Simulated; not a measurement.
# Y4S3N2: one candidate structure, part 2 of 3

Aim: relax Y4S3N2 from this start, structure listed in a database for this formula (C2/m, No. 12), and see where it ends.

DFT PBE, scalar-relativistic, plane waves, PAW. The steps go on from the part before.

## Step 3: Relaxing cell and atoms

File input.yaml:

```yaml
crystal:
  lattice:
    - [6.4622478753, -1.9155154099, 0.0]
    - [6.4622478753, 1.9155154099, 0.0]
    - [-6.1150777327, 0.0, 7.7218549571]
  atoms:
    - { symbol: "Y", position: [0.76032434, 0.76032434, 0.64851811] }
    - { symbol: "Y", position: [0.23967566, 0.23967566, 0.35148189] }
    - { symbol: "Y", position: [0.43654668, 0.43654668, 0.14567864] }
    - { symbol: "Y", position: [0.56345332, 0.56345332, 0.85432136] }
    - { symbol: S, position: [0.0, 0.0, 0.0] }
    - { symbol: S, position: [0.17442465, 0.17442465, 0.78433872] }
    - { symbol: S, position: [0.82557535, 0.82557535, 0.21566128] }
    - { symbol: "N", position: [0.64303648, 0.64303648, 0.36114028] }
    - { symbol: "N", position: [0.35696352, 0.35696352, 0.63885972] }
basis:
  ecutwfc: 420
kpoints:
  mp_grid: { grid: [8, 8, 4] }
hamiltonian:
  xc: pbe
scf:
  occupations: { method: gaussian, width: 0.02 }
output:
  forces: true
  stress: true
  eigenvalues: true
relax:
  adjacent_minimum: "off"
  f_tol: 0.01
  max_steps: 80
  cell: { stress_tol: 0.05 }
```

Started as:

```
dft run input.yaml --threads 1 --pin off --max-ram 2560MiB --backend cpu --events-out ev --progress --plain --runs-dir out
```

Output:

```text
Warning: RAYON_NUM_THREADS=1 ignored (pool sized by the plan → 1); use --threads N
basis.fft_grid_basis auto: the FFT boxes are laid along the combinations [[1, -1, 0], [0, 1, 0], [1, 0, 1]] of the cell's own vectors, 3.831, 6.740 and 7.963 Å long. The dense box has 27×48×54 points. Along the cell's own vectors, as sized, it would have 48×48×72, 2.37 times as many. Of the 4 symmetry operations that the crystal satisfies within crystal.symmetry.tolerance (time reversal apart; of a slab, those that keep its plane) the dense box along the cell's own vectors carries 4, and the one as laid loses 2 of those. basis.fft_grid_basis: typed keeps the cell's own vectors: state it where this run's energies or levels are differenced outside the engine with another run's, or held beside a run that keeps those vectors.
Engine: dft, aarch64-unknown-linux-gnu
Pseudopotentials: kind: paw
Pseudopotential: Y, paw, valence charge 11, recommended cutoff 420 eV (normal), Y.paw
Pseudopotential: S, paw, valence charge 6, recommended cutoff 420 eV (normal), S.paw
Pseudopotential: N, paw, valence charge 5, recommended cutoff 420 eV (normal), N.paw
Functional definition: PBE
  parameter kappa = 0.804
  parameter beta = 0.06672455060314922
  exchange = pbe_x(kappa = kappa, mu = beta*pi^2/3)
  correlation = pbe_c(beta = beta)
Crystal: 9 atoms, lattice volume = 191.171 Å³
Basis set: ecut = 420 eV, 3763 PW (Γ), FFT grids on a1−a2, a2, a1+a3, exchange–correlation on 54×96×108 points (8 copies of the dense FFT grid, shifted against one another)
Bands: 45, of which v1, the nominal top of the filled ones, is band 36 counted from 1 (35 counted from 0)
Symmetry: 4 space group operations
Space group: C2/m (ITA 12), of the structure as read, at distance tolerance 5.8e-5 Å
k-points: 78 of 256
Non-local potential: Y, projectors of the file, l = 0: 3, l = 1: 2, l = 2: 2, l = 3: 1
Non-local potential: S, projectors of the file, l = 0: 2, l = 1: 2, l = 2: 2
Non-local potential: N, projectors of the file, l = 0: 2, l = 1: 2, l = 2: 1
PAW form: soft (Blöchl's): semilocal exchange-correlation on the pseudo side does not see the compensation charge
PAW one-centre angular grid: Y, 590 points (default); XC on 64 Gauss nodes
PAW one-centre angular grid: S, 110 points (default); XC on 64 Gauss nodes
PAW one-centre angular grid: N, 110 points (default); XC on 64 Gauss nodes
Initial density: superposition of atomic densities (neutral atoms: chi_scale 0, normalization atom), corrected by the library's trained network
Initial wavefunctions: pseudopotential atomic-orbital guess
Functional: x = pbe(κ = 0.804, μ = 0.2195149727645171), c = pbe(β = 0.06672455060314922)
SCF iter   1: F=—  HF=-18886.574925 eV  |F-HF|=—  |Δ(HF+E_count)|=         —  Δρ=1.98e-3  dr2=2.24e-2  ethr=1.77e-3  ⟨swp⟩=7.3  Hψ=15079  notcnv=0  defer=10
preconditioner: auto → Resta (q_TF=auto, 2.319 Å⁻¹)  ε∞=3.2  [insulator: Δε(μ)=1.473 eV  Ē_g=14.595 eV  σ=0.020 eV  W_gap=1.00  n_scr=44 (ndim 8)  ℏωp=21.5 eV  f_vac=0.039  D(μ)=0.00/eV (n_scr^D=0)  ε∞_Penn≈3.2]
SCF iter   2: F=—  HF=-18886.570272 eV  |F-HF|=—  |Δ(HF+E_count)|=   4.65e-3  Δρ=1.16e-3  dr2=2.62e-3  ethr=3.11e-5  ⟨swp⟩=2.9  Hψ=6025  notcnv=0  defer=261
SCF iter   3: F=—  HF=-18886.570396 eV  |F-HF|=—  |Δ(HF+E_count)|=   1.23e-4  Δρ=5.88e-4  dr2=9.02e-4  ethr=3.64e-6  ⟨swp⟩=2.0  Hψ=4585  notcnv=0  defer=261
SCF iter   4: F=—  HF=-18886.570434 eV  |F-HF|=—  |Δ(HF+E_count)|=   3.81e-5  Δρ=2.28e-4  dr2=1.00e-4  ethr=1.25e-6  ⟨swp⟩=2.0  Hψ=4575  notcnv=0  defer=261
SCF iter   5: F=—  HF=-18886.570470 eV  |F-HF|=—  |Δ(HF+E_count)|=   3.65e-5  Δρ=5.16e-5  dr2=5.07e-6  ethr=1.39e-7  ⟨swp⟩=2.0  Hψ=4600  notcnv=0  defer=261
SCF iter   6: F=—  HF=-18886.570452 eV  |F-HF|=—  |Δ(HF+E_count)|=   1.80e-5  Δρ=1.13e-5  dr2=3.25e-7  ethr=7.04e-9  ⟨swp⟩=2.7  Hψ=5527  notcnv=0  defer=261
SCF iter   7: F=-18886.570453 eV  HF=-18886.570453 eV  |F-HF|=2.52e-8  |Δ(HF+E_count)|=   4.29e-7  Δρ=3.16e-6  dr2=2.76e-8  ethr=1.39e-10  ⟨swp⟩=11.3  Hψ=14947  notcnv=0
SCF 1 converged in 7 iterations: F = -18886.570453 eV  dr2 = 2.76e-8
relax step   1: F+E_penalty+E_count = -18886.57045287 eV  Δ(F+E_penalty+E_count) = +0.000e0 eV  max|allowed force component| = 5.226e-2 eV/Å  Δτ_max = 0.0000 Å  P = +0.438 GPa  Ω = 191.171 Å³  (7 SCF iters, dr2 threshold 1.00e-7 eV, accepted)
Crystal: 9 atoms, lattice volume = 193.045 Å³
Basis set: ecut = 420 eV, 3799 PW (Γ), FFT grids on a1−a2, a2, a1+a3, exchange–correlation on 54×96×108 points (8 copies of the dense FFT grid, shifted against one another)
Initial density: handed on by an earlier stage of this run
Initial wavefunctions: those handed on with the density
iter 1 solved again at ethr=7.06e-6 eV; its pass at ethr=3.10e-3 eV (dr2=5.09e-3 eV) is discarded
SCF iter   1: F=—  HF=-18886.568025 eV  |F-HF|=—  |Δ(HF+E_count)|=         —  Δρ=1.44e-3  dr2=4.84e-3  ethr=7.06e-6  ⟨swp⟩=3.4  Hψ=17082  notcnv=0  defer=1
preconditioner: auto → Resta (q_TF=auto, 2.315 Å⁻¹)  ε∞=5.2  [insulator: Δε(μ)=1.423 eV  Ē_g=8.226 eV  σ=0.020 eV  W_gap=1.00  n_scr=44 (ndim 8)  ℏωp=16.9 eV  f_vac=0.039  D(μ)=0.00/eV (n_scr^D=0)  ε∞_Penn≈5.2]
SCF iter   2: F=—  HF=-18886.567195 eV  |F-HF|=—  |Δ(HF+E_count)|=   8.30e-4  Δρ=7.38e-4  dr2=1.08e-3  ethr=6.72e-6  ⟨swp⟩=2.0  Hψ=4836  notcnv=0
SCF iter   3: F=—  HF=-18886.567048 eV  |F-HF|=—  |Δ(HF+E_count)|=   1.47e-4  Δρ=3.59e-4  dr2=3.45e-4  ethr=1.50e-6  ⟨swp⟩=2.0  Hψ=4825  notcnv=0
SCF iter   4: F=—  HF=-18886.567037 eV  |F-HF|=—  |Δ(HF+E_count)|=   1.05e-5  Δρ=7.64e-5  dr2=1.80e-5  ethr=4.80e-7  ⟨swp⟩=2.0  Hψ=4518  notcnv=0
SCF iter   5: F=—  HF=-18886.567043 eV  |F-HF|=—  |Δ(HF+E_count)|=   6.18e-6  Δρ=2.02e-5  dr2=1.58e-6  ethr=2.50e-8  ⟨swp⟩=2.0  Hψ=4864  notcnv=0
SCF iter   6: F=-18886.567045 eV  HF=-18886.567045 eV  |F-HF|=1.10e-7  |Δ(HF+E_count)|=   1.44e-6  Δρ=7.18e-6  dr2=2.13e-7  ethr=1.25e-9  ⟨swp⟩=7.6  Hψ=14979  notcnv=0
the search or the solves at the SCF's close seem to have found levels that the self-consistency loop had missed (the run counts 1). By its estimate they hold under 1e-12 electrons; where the run keeps them, the occupations were computed again with them
SCF 2 converged in 6 iterations: F = -18886.567045 eV  dr2 = 2.13e-7
relax step   2: F+E_penalty+E_count = -18886.56704499 eV  Δ(F+E_penalty+E_count) = +3.408e-3 eV  max|allowed force component| = 1.268e-1 eV/Å  Δτ_max = 0.0174 Å  P = -0.428 GPa  Ω = 193.045 Å³  energy of the carried Pulay correction = -1.078e-3 eV  (6 SCF iters, dr2 threshold 9.00e-7 eV, rejected (line search))
Crystal: 9 atoms, lattice volume = 192.037 Å³
Basis set: ecut = 420 eV, 3775 PW (Γ), FFT grids on a1−a2, a2, a1+a3, exchange–correlation on 54×96×108 points (8 copies of the dense FFT grid, shifted against one another)
iter 1 solved again at ethr=2.44e-6 eV; its pass at ethr=3.10e-3 eV (dr2=1.75e-3 eV) is discarded
SCF iter   1: F=—  HF=-18886.571997 eV  |F-HF|=—  |Δ(HF+E_count)|=         —  Δρ=9.75e-4  dr2=1.70e-3  ethr=2.44e-6  ⟨swp⟩=2.9  Hψ=16198  notcnv=0  defer=1
preconditioner: auto → Resta (q_TF=auto, 2.317 Å⁻¹)  ε∞=3.2  [insulator: Δε(μ)=1.450 eV  Ē_g=14.584 eV  σ=0.020 eV  W_gap=1.00  n_scr=44 (ndim 8)  ℏωp=21.4 eV  f_vac=0.038  D(μ)=0.00/eV (n_scr^D=0)  ε∞_Penn≈3.2]
SCF iter   2: F=—  HF=-18886.571702 eV  |F-HF|=—  |Δ(HF+E_count)|=   2.95e-4  Δρ=5.15e-4  dr2=3.75e-4  ethr=2.36e-6  ⟨swp⟩=2.0  Hψ=4836  notcnv=0
SCF iter   3: F=—  HF=-18886.571665 eV  |F-HF|=—  |Δ(HF+E_count)|=   3.67e-5  Δρ=2.49e-4  dr2=1.22e-4  ethr=5.20e-7  ⟨swp⟩=2.0  Hψ=4840  notcnv=0
SCF iter   4: F=—  HF=-18886.571656 eV  |F-HF|=—  |Δ(HF+E_count)|=   9.04e-6  Δρ=5.39e-5  dr2=5.89e-6  ethr=1.69e-7  ⟨swp⟩=2.0  Hψ=4836  notcnv=0
SCF iter   5: F=—  HF=-18886.571658 eV  |F-HF|=—  |Δ(HF+E_count)|=   1.84e-6  Δρ=1.16e-5  dr2=3.33e-7  ethr=8.18e-9  ⟨swp⟩=2.0  Hψ=4919  notcnv=0
SCF iter   6: F=—  HF=-18886.571658 eV  |F-HF|=—  |Δ(HF+E_count)|=   3.12e-7  Δρ=3.91e-6  dr2=6.92e-8  ethr=4.62e-10  ⟨swp⟩=2.0  Hψ=4997  notcnv=0
SCF iter   7: F=—  HF=-18886.571658 eV  |F-HF|=—  |Δ(HF+E_count)|=   3.38e-8  Δρ=1.08e-6  dr2=3.74e-9  ethr=9.61e-11  ⟨swp⟩=2.0  Hψ=4677  notcnv=0
SCF iter   8: F=—  HF=-18886.571658 eV  |F-HF|=—  |Δ(HF+E_count)|=   6.39e-9  Δρ=2.94e-7  dr2=3.13e-10  ethr=5.20e-12  ⟨swp⟩=2.0  Hψ=4989  notcnv=0
SCF iter   9: F=-18886.571658 eV  HF=-18886.571658 eV  |F-HF|=7.28e-12  |Δ(HF+E_count)|=  5.09e-10  Δρ=9.11e-8  dr2=2.38e-11  ethr=1.00e-12  ⟨swp⟩=5.9  Hψ=12641  notcnv=0
the search or the solves at the SCF's close seem to have found levels that the self-consistency loop had missed (the run counts 2). By its estimate they hold under 1e-12 electrons; where the run keeps them, the occupations were computed again with them
SCF 3 converged in 9 iterations: F = -18886.571658 eV  dr2 = 2.38e-11
relax step   3: F+E_penalty+E_count = -18886.57165848 eV  Δ(F+E_penalty+E_count) = -1.206e-3 eV  max|allowed force component| = 1.235e-2 eV/Å  Δτ_max = 0.0063 Å  P = +0.018 GPa  Ω = 192.037 Å³  energy of the carried Pulay correction = -4.996e-4 eV  (9 SCF iters, accepted)
Crystal: 9 atoms, lattice volume = 192.095 Å³
iter 1 solved again at ethr=1.45e-7 eV; its pass at ethr=3.10e-3 eV (dr2=1.04e-4 eV) is discarded
SCF iter   1: F=—  HF=-18886.571649 eV  |F-HF|=—  |Δ(HF+E_count)|=         —  Δρ=2.09e-4  dr2=1.15e-4  ethr=1.45e-7  ⟨swp⟩=2.1  Hψ=14937  notcnv=0
preconditioner: auto → Resta (q_TF=auto, 2.317 Å⁻¹)  ε∞=3.2  [insulator: Δε(μ)=1.444 eV  Ē_g=14.581 eV  σ=0.020 eV  W_gap=1.00  n_scr=44 (ndim 8)  ℏωp=21.4 eV  f_vac=0.038  D(μ)=0.00/eV (n_scr^D=0)  ε∞_Penn≈3.2]
SCF iter   2: F=—  HF=-18886.571623 eV  |F-HF|=—  |Δ(HF+E_count)|=   2.55e-5  Δρ=1.06e-4  dr2=2.48e-5  ethr=1.45e-7  ⟨swp⟩=2.0  Hψ=4836  notcnv=0
SCF iter   3: F=—  HF=-18886.571613 eV  |F-HF|=—  |Δ(HF+E_count)|=   9.98e-6  Δρ=7.22e-5  dr2=1.27e-5  ethr=3.44e-8  ⟨swp⟩=2.0  Hψ=4872  notcnv=0
SCF iter   4: F=—  HF=-18886.571611 eV  |F-HF|=—  |Δ(HF+E_count)|=   2.10e-6  Δρ=1.55e-5  dr2=3.89e-7  ethr=1.76e-8  ⟨swp⟩=2.0  Hψ=4873  notcnv=0
SCF iter   5: F=—  HF=-18886.571611 eV  |F-HF|=—  |Δ(HF+E_count)|=   7.42e-8  Δρ=3.87e-6  dr2=2.40e-8  ethr=5.40e-10  ⟨swp⟩=2.3  Hψ=5329  notcnv=0
SCF iter   6: F=-18886.571611 eV  HF=-18886.571611 eV  |F-HF|=1.69e-9  |Δ(HF+E_count)|=   1.85e-8  Δρ=8.38e-7  dr2=1.31e-9  ethr=2.49e-11  ⟨swp⟩=6.0  Hψ=12497  notcnv=0
SCF 4 converged in 6 iterations: F = -18886.571611 eV  dr2 = 1.31e-9
relax step   4: F+E_penalty+E_count = -18886.57161123 eV  Δ(F+E_penalty+E_count) = +4.724e-5 eV  max|allowed force component| = 1.691e-2 eV/Å  Δτ_max = 0.0032 Å  P = +0.023 GPa  Ω = 192.095 Å³  energy of the carried Pulay correction = -5.328e-4 eV  (6 SCF iters, dr2 threshold 1.79e-8 eV, rejected (line search))
Crystal: 9 atoms, lattice volume = 192.086 Å³
Basis set: ecut = 420 eV, 3779 PW (Γ), FFT grids on a1−a2, a2, a1+a3, exchange–correlation on 54×96×108 points (8 copies of the dense FFT grid, shifted against one another)
iter 1 solved again at ethr=7.81e-8 eV; its pass at ethr=3.10e-3 eV (dr2=5.62e-5 eV) is discarded
SCF iter   1: F=—  HF=-18886.571700 eV  |F-HF|=—  |Δ(HF+E_count)|=         —  Δρ=1.47e-4  dr2=5.75e-5  ethr=7.81e-8  ⟨swp⟩=2.0  Hψ=14928  notcnv=0
preconditioner: auto → Resta (q_TF=auto, 2.317 Å⁻¹)  ε∞=3.2  [insulator: Δε(μ)=1.439 eV  Ē_g=14.580 eV  σ=0.020 eV  W_gap=1.00  n_scr=44 (ndim 8)  ℏωp=21.4 eV  f_vac=0.038  D(μ)=0.00/eV (n_scr^D=0)  ε∞_Penn≈3.2]
SCF iter   2: F=—  HF=-18886.571686 eV  |F-HF|=—  |Δ(HF+E_count)|=   1.42e-5  Δρ=7.37e-5  dr2=1.20e-5  ethr=7.81e-8  ⟨swp⟩=2.0  Hψ=4836  notcnv=0
SCF iter   3: F=—  HF=-18886.571685 eV  |F-HF|=—  |Δ(HF+E_count)|=   1.36e-6  Δρ=4.17e-5  dr2=3.88e-6  ethr=1.66e-8  ⟨swp⟩=2.0  Hψ=4915  notcnv=0
SCF iter   4: F=—  HF=-18886.571683 eV  |F-HF|=—  |Δ(HF+E_count)|=   1.67e-6  Δρ=9.84e-6  dr2=1.61e-7  ethr=5.39e-9  ⟨swp⟩=2.0  Hψ=4942  notcnv=0
SCF iter   5: F=—  HF=-18886.571683 eV  |F-HF|=—  |Δ(HF+E_count)|=   6.40e-8  Δρ=2.60e-6  dr2=1.14e-8  ethr=2.23e-10  ⟨swp⟩=2.8  Hψ=6036  notcnv=0
SCF iter   6: F=—  HF=-18886.571683 eV  |F-HF|=—  |Δ(HF+E_count)|=   1.16e-8  Δρ=5.34e-7  dr2=5.95e-10  ethr=1.58e-11  ⟨swp⟩=2.0  Hψ=4733  notcnv=0
SCF iter   7: F=-18886.571683 eV  HF=-18886.571683 eV  |F-HF|=2.91e-11  |Δ(HF+E_count)|=  9.64e-10  Δρ=1.11e-7  dr2=2.97e-11  ethr=1.00e-12  ⟨swp⟩=6.2  Hψ=13058  notcnv=0
SCF 5 converged in 7 iterations: F = -18886.571683 eV  dr2 = 2.97e-11
relax step   5: F+E_penalty+E_count = -18886.57168321 eV  Δ(F+E_penalty+E_count) = -2.474e-5 eV  max|allowed force component| = 2.704e-3 eV/Å  Δτ_max = 0.0015 Å  P = +0.002 GPa  Ω = 192.086 Å³  energy of the carried Pulay correction = -5.278e-4 eV  (7 SCF iters, accepted)
Initial wavefunctions: pseudopotential atomic-orbital guess (no wavefunctions were taken with the density)
iter 1 solved again at ethr=8.26e-9 eV; its pass at ethr=3.10e-3 eV (dr2=5.95e-6 eV) is discarded
SCF iter   1: F=—  HF=-18886.572235 eV  |F-HF|=—  |Δ(HF+E_count)|=         —  Δρ=1.33e-5  dr2=5.96e-8  ethr=8.26e-9  ⟨swp⟩=4.1  Hψ=27019  notcnv=0
preconditioner: auto → Resta (q_TF=auto, 2.317 Å⁻¹)  ε∞=3.2  [insulator: Δε(μ)=1.439 eV  Ē_g=14.581 eV  σ=0.020 eV  W_gap=1.00  n_scr=44 (ndim 8)  ℏωp=21.4 eV  f_vac=0.038  D(μ)=0.00/eV (n_scr^D=0)  ε∞_Penn≈3.2]
SCF iter   2: F=—  HF=-18886.572232 eV  |F-HF|=—  |Δ(HF+E_count)|=   3.60e-6  Δρ=7.03e-6  dr2=3.11e-8  ethr=8.27e-11  ⟨swp⟩=3.0  Hψ=6287  notcnv=0
SCF iter   3: F=—  HF=-18886.572232 eV  |F-HF|=—  |Δ(HF+E_count)|=   1.57e-7  Δρ=3.74e-6  dr2=3.94e-9  ethr=4.32e-11  ⟨swp⟩=2.0  Hψ=4836  notcnv=0
SCF iter   4: F=—  HF=-18886.572232 eV  |F-HF|=—  |Δ(HF+E_count)|=   6.06e-8  Δρ=9.20e-7  dr2=2.82e-10  ethr=5.47e-12  ⟨swp⟩=2.0  Hψ=4876  notcnv=0
SCF iter   5: F=-18886.572232 eV  HF=-18886.572232 eV  |F-HF|=4.37e-11  |Δ(HF+E_count)|=   3.59e-9  Δρ=1.79e-7  dr2=2.11e-11  ethr=1.00e-12  ⟨swp⟩=5.0  Hψ=11771  notcnv=0
SCF 6 converged in 5 iterations: F = -18886.572232 eV  dr2 = 2.11e-11
relax step   6: F+E_penalty+E_count = -18886.57223180 eV  Δ(F+E_penalty+E_count) = -5.486e-4 eV  max|allowed force component| = 2.708e-3 eV/Å  Δτ_max = 0.0000 Å  P = +0.006 GPa  Ω = 192.086 Å³  stress off target by 2.36e-2 GPa  SCF on the basis re-selected at this cell (its energy is not comparable with the rows above)  (5 SCF iters)
basis re-selected at this cell: Δ(F+E_penalty+E_count) = -5.486e-4 eV, ΔP = +0.004 GPa vs the last step (what re-selecting the basis moved, of the pressure what is left beyond the Pulay correction that the steps carried, after the strain that the cell walked since its last selection, with what the two solves' SCF thresholds leave and, on support functions, any second-order correction that the steps lacked; it is no measure of the basis error at this ecutwfc). This SCF's stress stands 2.36e-2 GPa from its target on what of the cell is left free (relax.cell.stress_tol is 5.00e-2 GPa) and its largest allowed force component is 2.71e-3 eV/Å (relax.f_tol is 1.00e-2 eV/Å): within both
SCF converged after 5 iterations
Free energy (F): -18886.572232 eV
Harris-Foulkes:  -18886.572232 eV  (|F-HF|=4.37e-11)
Internal energy: -18886.572232 eV  (E = F + TS)
E sigma→0 (E₀):  -18886.572232 eV
Fermi energy:    8.649028 eV
--- Per-component energies (eV) ---
  E_band       = -446.156929
  E_kinetic    = 1807.965207
  E_local      = -3641.098766  (includes V_loc(G=0)·N_el)
  E_nonlocal   = 374.629797
  E_hartree    = 1249.310658
  E_xc         = -1112.476279
  E_vxc        = -1221.298321  (∫ρ·V_xc dr)
  E_paw        = -13356.163375  (= ΣΔE_a)
  E_vpaw       = -264.976339  (= ΣTr[D̂ρ^β])
  E_aug_tail   = 0.000203  (compensation charges beyond the density's cutoff)
  E_ewald      = -4208.739676
  E_smearing   = -0.000000  (= −TS)
  E_closure    = 0.000000  (closes the sum)
  Σ components = -18886.572232   (vs F -18886.572232, Δ=0.00e0)
--- Forces (eV/Å), atoms counted from 1 ---
  atom   1  Y      0.00270794    -0.00000000     0.00011843
  atom   2  Y     -0.00270794     0.00000000    -0.00011843
  atom   3  Y     -0.00003709    -0.00000000    -0.00106744
  atom   4  Y      0.00003709     0.00000000     0.00106744
  atom   5  S      0.00000000     0.00000000     0.00000000
  atom   6  S      0.00061221     0.00000000     0.00087135
  atom   7  S     -0.00061221    -0.00000000    -0.00087135
  atom   8  N      0.00111555    -0.00000000     0.00144061
  atom   9  N     -0.00111555     0.00000000    -0.00144061
  max |Σ_I F_I| component: 4.34e-19 eV/Å
--- Stress (GPa, compression-positive) ---
        0.002346       0.000000       0.007923
        0.000000      -0.004459       0.000000
        0.007922       0.000000       0.020700
  P = ⅓ Tr σ = 0.0062 GPa (0.062 kbar)
--- Band table (eV; the first three rows and the last of 78) ---
  k-point 0: bands = ["-33.5791", "-33.5739", "-32.9592", "-32.9062", "-13.7879", "-13.7043", "-13.7013", "-13.6794", "-13.6239", "-13.6227", "-13.2893", "-13.1134", "-13.0409", "-12.9459", "-12.8397", "-12.7949", "-4.5822", "-3.6901", "-3.6497", "-3.2867", "-3.1406", "3.7724", "4.3851", "4.6767", "5.2586", "5.3964", "5.8195", "5.9798", "6.3992", "6.4176", "6.4703", "6.5595", "6.7114", "7.0875", "7.2950", "7.7807", "9.7181", "10.6427", "11.0941", "11.3776", "11.5399", "11.9242", "12.0377", "12.3524", "12.5037"]
  k-point 1: bands = ["-33.5791", "-33.5740", "-32.9593", "-32.9061", "-13.7919", "-13.7052", "-13.6988", "-13.6668", "-13.6237", "-13.6229", "-13.2946", "-13.1194", "-13.0388", "-12.9456", "-12.8427", "-12.7951", "-4.5160", "-3.7589", "-3.6782", "-3.2533", "-3.1547", "3.7773", "4.5130", "4.7478", "5.2775", "5.3988", "5.8703", "6.0127", "6.1797", "6.2880", "6.5198", "6.5794", "6.6906", "7.2337", "7.2347", "7.4669", "9.7417", "10.6002", "11.2685", "11.4326", "11.4551", "11.8828", "12.0498", "12.2609", "12.8616"]
  k-point 2: bands = ["-33.5790", "-33.5740", "-32.9593", "-32.9061", "-13.7954", "-13.7064", "-13.6948", "-13.6557", "-13.6234", "-13.6233", "-13.3000", "-13.1255", "-13.0368", "-12.9453", "-12.8456", "-12.7953", "-4.4348", "-3.8372", "-3.7096", "-3.2312", "-3.1601", "3.7727", "4.7021", "4.7841", "5.3656", "5.4010", "5.9273", "5.9983", "6.0809", "6.1689", "6.4056", "6.4664", "6.7895", "7.1600", "7.2298", "7.3540", "9.7665", "10.5550", "11.1884", "11.5165", "11.6859", "11.7410", "12.2474", "12.3474", "12.8033"]
  k-point 77: bands = ["-33.5765", "-33.5764", "-32.9593", "-32.9062", "-13.7846", "-13.7358", "-13.6810", "-13.6557", "-13.6322", "-13.6155", "-13.2878", "-13.1314", "-13.0461", "-12.9452", "-12.8389", "-12.7942", "-4.2997", "-3.8098", "-3.7667", "-3.3555", "-3.1674", "3.8868", "4.5547", "5.1404", "5.2796", "5.4767", "5.7997", "5.9337", "5.9549", "6.2562", "6.3302", "6.3777", "6.8510", "6.8926", "7.0849", "7.9294", "9.4078", "10.4339", "11.2743", "11.3366", "11.8998", "12.2802", "12.2893", "12.2914", "12.4865"]
--- Relaxed structure (5 steps of the walk, 3 accepted, 1 SCFs on fresh bases) ---
  F+E_penalty+E_count = -18886.57223180 eV   max|allowed force component| = 2.708e-3 eV/Å   (the final SCF, on the basis selected at the relaxed cell)
  cell:  # Å, volume = 192.0861 Å³
    - [6.469993981212988, -1.9173939185241073, 0.0008303702443096183]
    - [6.469993981212988, 1.9173939185241073, 0.0008303702443096168]
    - [-6.121415471825257, -2.985289761375714e-18, 7.741171384176476]
  atoms:
    - { symbol: Y, position: [0.7603303521686195, 0.7603303521686195, 0.6486377512005114] }
    - { symbol: Y, position: [0.23966964783138048, 0.23966964783138048, 0.3513622487994886] }
    - { symbol: Y, position: [0.43686620004404664, 0.43686620004404664, 0.14605612288798653] }
    - { symbol: Y, position: [0.5631337999559534, 0.5631337999559534, 0.8539438771120135] }
    - { symbol: S, position: [6.982200943707029e-37, -6.982200943707029e-37, -7.607147671205061e-57] }
    - { symbol: S, position: [0.17379183420883407, 0.17379183420883407, 0.7839675796175254] }
    - { symbol: S, position: [0.826208165791166, 0.826208165791166, 0.21603242038247458] }
    - { symbol: N, position: [0.6434521171967046, 0.6434521171967046, 0.36149542800413503] }
    - { symbol: N, position: [0.3565478828032953, 0.3565478828032953, 0.6385045719958649] }
```

Wall time 3.8 min (1 thread of Arm Neoverse V2, shared host); peak memory 0.74 GiB.

Relaxation path:

| step | E - E(step 1) (eV/cell) | largest force component (eV/Å) | pressure (GPa) | volume (Å³) |
| --- | --- | --- | --- | --- |
| 1 | 0.0000 | 0.0523 | 0.44 | 191.17 |
| 2 | 0.0034 | 0.1268 | -0.43 | 193.05 |
| 3 | -0.0012 | 0.0123 | 0.02 | 192.04 |
| 4 | -0.0012 | 0.0169 | 0.02 | 192.09 |
| 5 | -0.0012 | 0.0027 | 0.00 | 192.09 |
| 6 | -0.0018 | 0.0027 | 0.01 | 192.09 |

Step 1 is the start. Step 6 repeats the geometry before it on a plane-wave basis chosen anew for that cell, so its energy need not be comparable with the rows above. Steps 2, 4 were tried and not accepted.

Lengths and angles in the start's conventional setting:

|  | before | after | change |
| --- | --- | --- | --- |
| a (Å) | 12.924 | 12.940 | +0.1 % |
| b (Å) | 3.831 | 3.835 | +0.1 % |
| c (Å) | 9.850 | 9.869 | +0.2 % |
| β (°) | 128.38 | 128.33 | 0.0 % |
| volume (Å³/atom) | 21.24 | 21.34 | +0.5 % |
| shortest distance (Å) | 2.143 | 2.149 | +0.3 % |
| space group (0.01 Å) | C2/m | C2/m | same |

Forces and stress were held to the start's 4 operations: a distortion of lower symmetry was not tested.

[end of part 2 of 3]
